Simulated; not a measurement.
# C2H8NY: a spread of methods and bases

Aim: run C2H8NY under a spread of inputs, and see what each costs and gives.

Method: the settings change from run to run; program: unnamed code, Gaussian basis.

## 1. The molecule

An earlier PBE0-D4 in a triple-zeta def2 set relaxation fixed the geometry. Y takes a core potential in def2 sets; no spin-orbit term is included.

SMILES `[CH3][Y]([CH3])[NH2]`, 12 atoms, charge 0, spin multiplicity 1.

Atoms are counted from 1 here; the program's logs count them from 0.

Bond lengths: C1–Y2 2.363 Å, C1–H5 1.099 Å, C1–H6 1.099 Å, C1–H7 1.100 Å, Y2–C3 2.363 Å, Y2–N4 2.132 Å, C3–H8 1.099 Å, C3–H9 1.098 Å, C3–H10 1.101 Å, N4–H11 1.014 Å, N4–H12 1.014 Å. Angles: Y2–C1–H5 112.2°, Y2–C1–H6 112.1°, Y2–C1–H7 114.0°, H5–C1–H6 106.4°, H5–C1–H7 106.1°, H6–C1–H7 105.5°, C1–Y2–C3 116.4°, C1–Y2–N4 118.1°, C3–Y2–N4 118.0°, Y2–C3–H8 113.1°, Y2–C3–H9 115.2°, Y2–C3–H10 110.1°, H8–C3–H9 106.6°, H8–C3–H10 105.6°, H9–C3–H10 105.6°, Y2–N4–H11 126.8°, Y2–N4–H12 126.6°, H11–N4–H12 106.3°.

## 2. B97M-V/x2c-TZVPPall

The input, in.yaml:

```yaml
crystal:
  periodic: [false, false, false]
  atoms:
    - {symbol: C, position_ang: [1.409780, 1.432536, -0.908954]}
    - {symbol: Y, position_ang: [0.257821, -0.190298, 0.364906]}
    - {symbol: C, position_ang: [-1.990056, 0.298083, 0.906672]}
    - {symbol: N, position_ang: [0.806066, -2.235871, 0.120244]}
    - {symbol: H, position_ang: [0.791982, 2.319713, -1.106607]}
    - {symbol: H, position_ang: [1.719013, 1.045841, -1.890368]}
    - {symbol: H, position_ang: [2.331144, 1.801979, -0.434839]}
    - {symbol: H, position_ang: [-2.144170, 1.344990, 1.204002]}
    - {symbol: H, position_ang: [-2.423650, -0.321596, 1.703295]}
    - {symbol: H, position_ang: [-2.632629, 0.142772, 0.026763]}
    - {symbol: H, position_ang: [1.621026, -2.592880, -0.366212]}
    - {symbol: H, position_ang: [0.253672, -3.045270, 0.381107]}
basis:
  gaussian: {orbitals: x2c-TZVPPall}
hamiltonian: {xc: {name: B97M-V}}
output: {forces: true}
```

The run is started by

```sh
$ dft run in.yaml --threads 4 --pin off --events-out ev --progress --plain --max-ram 10444MiB
```

Standard output:

```text
Functional definition: B97M-V
  name "B97M-V"
  cite "Mardirossian & Head-Gordon, J. Chem. Phys. 142, 074111 (2015) doi:10.1063/1.4907719"
  cite "Becke, J. Chem. Phys. 107, 8554 (1997) doi:10.1063/1.475007"
  cite "Vydrov & Van Voorhis, J. Chem. Phys. 133, 244103 (2010) doi:10.1063/1.3521275"
  # Of w^i u^j: cxij and so on, Table III.
  parameter cx00 = 1.000
  parameter cx01 = 1.308
  parameter cx02 = 1.901
  parameter cx10 = 0.416
  parameter cx11 = 3.070
  parameter css00 = 1.000
  parameter css02 = -1.855
  parameter css10 = -5.668
  parameter css32 = -20.497
  parameter css42 = -20.364
  parameter cos00 = 1.000
  parameter cos01 = 1.573
  parameter cos03 = -6.298
  parameter cos10 = 2.535
  parameter cos32 = -6.427
  parameter b = 6.0
  parameter c = 0.01
  gx(w, u) = cx00 + cx01*u + cx02*u^2 + (cx10 + cx11*u)*w
  gss(w, u) = css00 + css02*u^2 + css10*w + (css32*w^3 + css42*w^4)*u^2
  gos(w, u) = cos00 + cos01*u + cos03*u^3 + cos10*w + cos32*w^3*u^2
  exchange = spin_sum(e_x_unif_s*gx(b97_w, b97_u_x))
  correlation = spin_sum(e_c_pw_mod_same_spin*gss(b97_w, b97_u_same))
      + integral(e_c_pw_mod_opposite_spin*gos(b97_w_opposite, b97_u_opposite)) + vv10(b, c)
1497 factors; their error is unknown
mean field evaluation 1: about -95764.9204 eV, gradient 1.1e2 eV
mean field evaluation 2: about -95671.8155 eV, gradient 1.9e2 eV
mean field evaluation 4: about -95790.3379 eV, gradient 1.7e1 eV
mean field evaluation 8: about -95790.9976 eV, gradient 3.2e-1 eV
mean field evaluation 16: about -95790.9837 eV, gradient 1.8e-3 eV
mean field -95790.98364769 eV, -3520.2537195918 hartree, gradient 6.6e-5 eV, S^2 0.000000; 0 other end points of the search recorded, 0 dependent functions left out
the calculation of the forces begins
reference -95790.98377255 eV, -3520.2537241805 hartree; 33, 33 occupied and 251, 251 virtual orbitals, 1497 factors
Total energy: -95790.98377255 eV, -3520.2537241805 hartree
Relativity: scalar
Atom 0 at     1.409780     1.432536    -0.908954 Å, force     0.034402     0.074784    -0.075231 eV/Å
Atom 1 at     0.257821    -0.190298     0.364906 Å, force     0.020711     0.042346     0.056803 eV/Å
Atom 2 at    -1.990056     0.298083     0.906672 Å, force    -0.108438     0.022026     0.012688 eV/Å
Atom 3 at     0.806066    -2.235871     0.120244 Å, force     0.037632    -0.163573    -0.030041 eV/Å
Atom 4 at     0.791982     2.319713    -1.106607 Å, force     0.121685    -0.107314     0.003385 eV/Å
Atom 5 at     1.719013     1.045841    -1.890368 Å, force    -0.024882     0.094459     0.129565 eV/Å
Atom 6 at     2.331144     1.801979    -0.434839 Å, force    -0.122979    -0.032191    -0.092837 eV/Å
Atom 7 at    -2.144170     1.344990     1.204002 Å, force    -0.018545    -0.153884    -0.039591 eV/Å
Atom 8 at    -2.423650    -0.321596     1.703295 Å, force     0.027236     0.108803    -0.119469 eV/Å
Atom 9 at    -2.632629     0.142772     0.026763 Å, force     0.055440     0.032771     0.143767 eV/Å
Atom 10 at     1.621026    -2.592880    -0.366212 Å, force    -0.180543    -0.014538     0.097629 eV/Å
Atom 11 at     0.253672    -3.045270     0.381107 Å, force     0.158281     0.096310    -0.086669 eV/Å
Dipole moment:     0.270447    -0.228028     0.361082 e Å
```

Wall time 18 s (4 threads of Arm Neoverse V1, shared host); peak memory 0.54 GiB.

Largest force 0.206 eV/Å, dipole 2.43 D.

## 3. RPA/def2-TZVPP

Options: correlated electrons set to all, high accuracy, the search for lower states set to light.

in.yaml: that of step 2 with these lines changed.

```diff
@@ -16,4 +16,6 @@
 basis:
-  gaussian: {orbitals: x2c-TZVPPall}
-hamiltonian: {xc: {name: B97M-V}}
-output: {forces: true}
+  gaussian: {orbitals: def2-TZVPP}
+hamiltonian: {xc: {name: PBE0}}
+correlation: {method: rpa, electrons: all}
+accuracy: high
+scf: {lower_state_search: light}
```

Same command.

Standard output:

```text
Functional definition: PBE0
  name "PBE0"
  cite "Adamo & Barone, J. Chem. Phys. 110, 6158 (1999) doi:10.1063/1.478522"
  cite "Perdew, Burke & Ernzerhof, Phys. Rev. Lett. 77, 3865 (1996) doi:10.1103/PhysRevLett.77.3865"
  parent pbe
  parameter a = 0.25
  parameter kappa = 0.804
  parameter beta = 0.06672455060314922
  exchange = (1 - a)*pbe_x(kappa = kappa, mu = beta*pi^2/3) + a*exact_x
  correlation = pbe_c(beta = beta)
4664 factors; integrals over basis functions are off by at most 3.0e-8 eV
mean field evaluation 1: about -4712.6275 eV, gradient 1.0e2 eV
mean field evaluation 2: about -4712.7348 eV, gradient 1.0e2 eV
mean field evaluation 4: about -4732.4448 eV, gradient 2.8e1 eV
mean field evaluation 8: about -4734.5712 eV, gradient 7.5e-1 eV
mean field evaluation 16: about -4734.6116 eV, gradient 1.6e-3 eV
mean field evaluation 32: about -4699.6086 eV, gradient 5.6e1 eV
mean field -4734.61160251 eV, -173.9937671573 hartree, gradient 9.6e-8 eV, S^2 0.000000; 1 other end points of the search recorded, 0 dependent functions left out
reference -4701.50663669 eV, -172.7771821027 hartree; 19, 19 occupied and 242, 242 virtual orbitals, 4664 factors
Total energy: -4738.74283233 eV, -174.1455870529 hartree
```

Run time: 46 s. Hardware: 4 threads of Arm Neoverse V1, shared host; peak memory 2.6 GiB.

## 4. B3LYP/def2-SVPD

in.yaml: that of step 3 with these lines changed.

```diff
@@ -16,6 +16,4 @@
 basis:
-  gaussian: {orbitals: def2-TZVPP}
-hamiltonian: {xc: {name: PBE0}}
-correlation: {method: rpa, electrons: all}
-accuracy: high
-scf: {lower_state_search: light}
+  gaussian: {orbitals: def2-SVPD}
+hamiltonian: {xc: {name: B3LYP}}
+output: {forces: true}
```

The command is unchanged.

Standard output:

```text
Functional definition: B3LYP
  name "B3LYP"
  cite "Stephens, Devlin, Chabalowski & Frisch, J. Phys. Chem. 98, 11623 (1994) doi:10.1021/j100096a001"
  cite "Becke, Phys. Rev. A 38, 3098 (1988) doi:10.1103/PhysRevA.38.3098"
  cite "Lee, Yang & Parr, Phys. Rev. B 37, 785 (1988) doi:10.1103/PhysRevB.37.785"
  cite "Vosko, Wilk & Nusair, Can. J. Phys. 58, 1200 (1980) doi:10.1139/p80-159"
  parameter a0 = 0.2
  parameter ax = 0.72
  parameter ac = 0.81
  exchange = (1 - a0 - ax)*slater_x + ax*b88_x + a0*exact_x
  correlation = (1 - ac)*vwn_rpa_c + ac*lyp_c
1361 factors; their error is unknown
mean field evaluation 1: about -4714.0682 eV, gradient 9.7e1 eV
mean field evaluation 2: about -4649.5751 eV, gradient 1.6e2 eV
mean field evaluation 4: about -4735.4162 eV, gradient 1.1e1 eV
mean field evaluation 8: about -4735.7649 eV, gradient 1.8e-1 eV
mean field evaluation 16: about -4735.7958 eV, gradient 2.0e-4 eV
mean field -4735.79581319 eV, -174.0372860970 hartree, gradient 7.3e-5 eV, S^2 0.000000; 0 other end points of the search recorded, 0 dependent functions left out
the calculation of the forces begins
reference -4735.79616495 eV, -174.0372990239 hartree; 19, 19 occupied and 139, 139 virtual orbitals, 1361 factors
Total energy: -4735.79616495 eV, -174.0372990239 hartree
Atom 0 at     1.409780     1.432536    -0.908954 Å, force    -0.074324    -0.089712     0.063401 eV/Å
Atom 1 at     0.257821    -0.190298     0.364906 Å, force     0.007301     0.196456     0.137551 eV/Å
Atom 2 at    -1.990056     0.298083     0.906672 Å, force     0.131076    -0.024539    -0.030378 eV/Å
Atom 3 at     0.806066    -2.235871     0.120244 Å, force     0.018946    -0.070575    -0.010060 eV/Å
Atom 4 at     0.791982     2.319713    -1.106607 Å, force    -0.134708     0.216369    -0.054233 eV/Å
Atom 5 at     1.719013     1.045841    -1.890368 Å, force     0.080126    -0.077945    -0.231334 eV/Å
Atom 6 at     2.331144     1.801979    -0.434839 Å, force     0.216216     0.088754     0.105806 eV/Å
Atom 7 at    -2.144170     1.344990     1.204002 Å, force    -0.048340     0.245790     0.069718 eV/Å
Atom 8 at    -2.423650    -0.321596     1.703295 Å, force    -0.113195    -0.145271     0.188038 eV/Å
Atom 9 at    -2.632629     0.142772     0.026763 Å, force    -0.158579    -0.033011    -0.192302 eV/Å
Atom 10 at     1.621026    -2.592880    -0.366212 Å, force     0.216189    -0.093757    -0.121151 eV/Å
Atom 11 at     0.253672    -3.045270     0.381107 Å, force    -0.140708    -0.212558     0.074944 eV/Å
Dipole moment:     0.260602    -0.213697     0.351163 e Å
```

It took 2.8 s on 4 threads of Arm Neoverse V1, shared host.

Largest force 0.266 eV/Å, dipole 2.34 D.

## 5. rPW86-PBE/x2c-TZVPPall

This run has charge +1, multiplicity 2, a grid of angular degree 23, D4 dispersion, the search for lower states set to off.

in.yaml: that of step 4 with these lines changed.

```diff
@@ -16,4 +16,7 @@
 basis:
-  gaussian: {orbitals: def2-SVPD}
-hamiltonian: {xc: {name: B3LYP}}
+  gaussian: {orbitals: x2c-TZVPPall, final_grid: {core_spheres: 8, valence_spheres: 7, degree: 23}}
+total_charge: 1
+magnetization: {spin_polarized: true, initial_magnetization: 1}
+hamiltonian: {xc: {name: rPW86-PBE}, dispersion: d4}
+scf: {lower_state_search: off}
 output: {forces: true}
```

Same command.

Standard output:

```text
Functional definition: rPW86-PBE
  name "rPW86-PBE"
  cite "Murray, Lee & Langreth, J. Chem. Theory Comput. 5, 2754 (2009) doi:10.1021/ct900365q"
  cite "Perdew, Burke & Ernzerhof, Phys. Rev. Lett. 77, 3865 (1996) doi:10.1103/PhysRevLett.77.3865"
  parent pbe
  exchange = rpw86_x
  correlation = pbe_c
these checks for a lower state are left out or cut short: stability, starts, cluster_reference, orbital_swaps, neighbouring_geometries, increment
1497 factors; their error is unknown
mean field evaluation 1: about -95799.7798 eV, gradient 1.0e2 eV
mean field evaluation 2: about -95577.9961 eV, gradient 1.8e2 eV
mean field evaluation 4: about -95823.8626 eV, gradient 5.5e1 eV
mean field evaluation 8: about -95836.2546 eV, gradient 2.3e1 eV
mean field evaluation 16: about -95840.7311 eV, gradient 1.8e-1 eV
mean field -95840.70440436 eV, -3522.0809236974 hartree, gradient 1.2e-6 eV, S^2 0.754706; 0 other end points of the search recorded, 0 dependent functions left out
the calculation of the forces begins
reference -95840.70456547 eV, -3522.0809296183 hartree; 33, 32 occupied and 251, 252 virtual orbitals, 1497 factors
Total energy: -95840.87495356 eV, -3522.0871912649 hartree
Relativity: scalar
Atom 0 at     1.409780     1.432536    -0.908954 Å, force     1.181331     0.940140    -0.926796 eV/Å
Atom 1 at     0.257821    -0.190298     0.364906 Å, force    -0.059155    -0.045041     0.151544 eV/Å
Atom 2 at    -1.990056     0.298083     0.906672 Å, force    -1.749225     0.107321     0.375780 eV/Å
Atom 3 at     0.806066    -2.235871     0.120244 Å, force    -0.132379     0.528964    -0.025054 eV/Å
Atom 4 at     0.791982     2.319713    -1.106607 Å, force    -0.479772    -0.192418     0.304350 eV/Å
Atom 5 at     1.719013     1.045841    -1.890368 Å, force    -0.150535    -0.401008     0.084321 eV/Å
Atom 6 at     2.331144     1.801979    -0.434839 Å, force    -0.061742    -0.269615     0.321547 eV/Å
Atom 7 at    -2.144170     1.344990     1.204002 Å, force     0.571030     0.127064    -0.002987 eV/Å
Atom 8 at    -2.423650    -0.321596     1.703295 Å, force     0.389562    -0.208971     0.053343 eV/Å
Atom 9 at    -2.632629     0.142772     0.026763 Å, force     0.377800    -0.191171    -0.302132 eV/Å
Atom 10 at     1.621026    -2.592880    -0.366212 Å, force     0.216128    -0.107359    -0.275071 eV/Å
Atom 11 at     0.253672    -3.045270     0.381107 Å, force    -0.103043    -0.287907     0.241154 eV/Å
Dipole moment:     0.033438     0.096333     0.195076 e Å
Checks for a lower state left out: stability, starts, cluster_reference, orbital_swaps, neighbouring_geometries, increment
```

Wall time 6.5 s (4 threads of Arm Neoverse V1, shared host).

Largest force 1.792 eV/Å, ⟨S²⟩ 0.755.

[end of part 1 of 2]
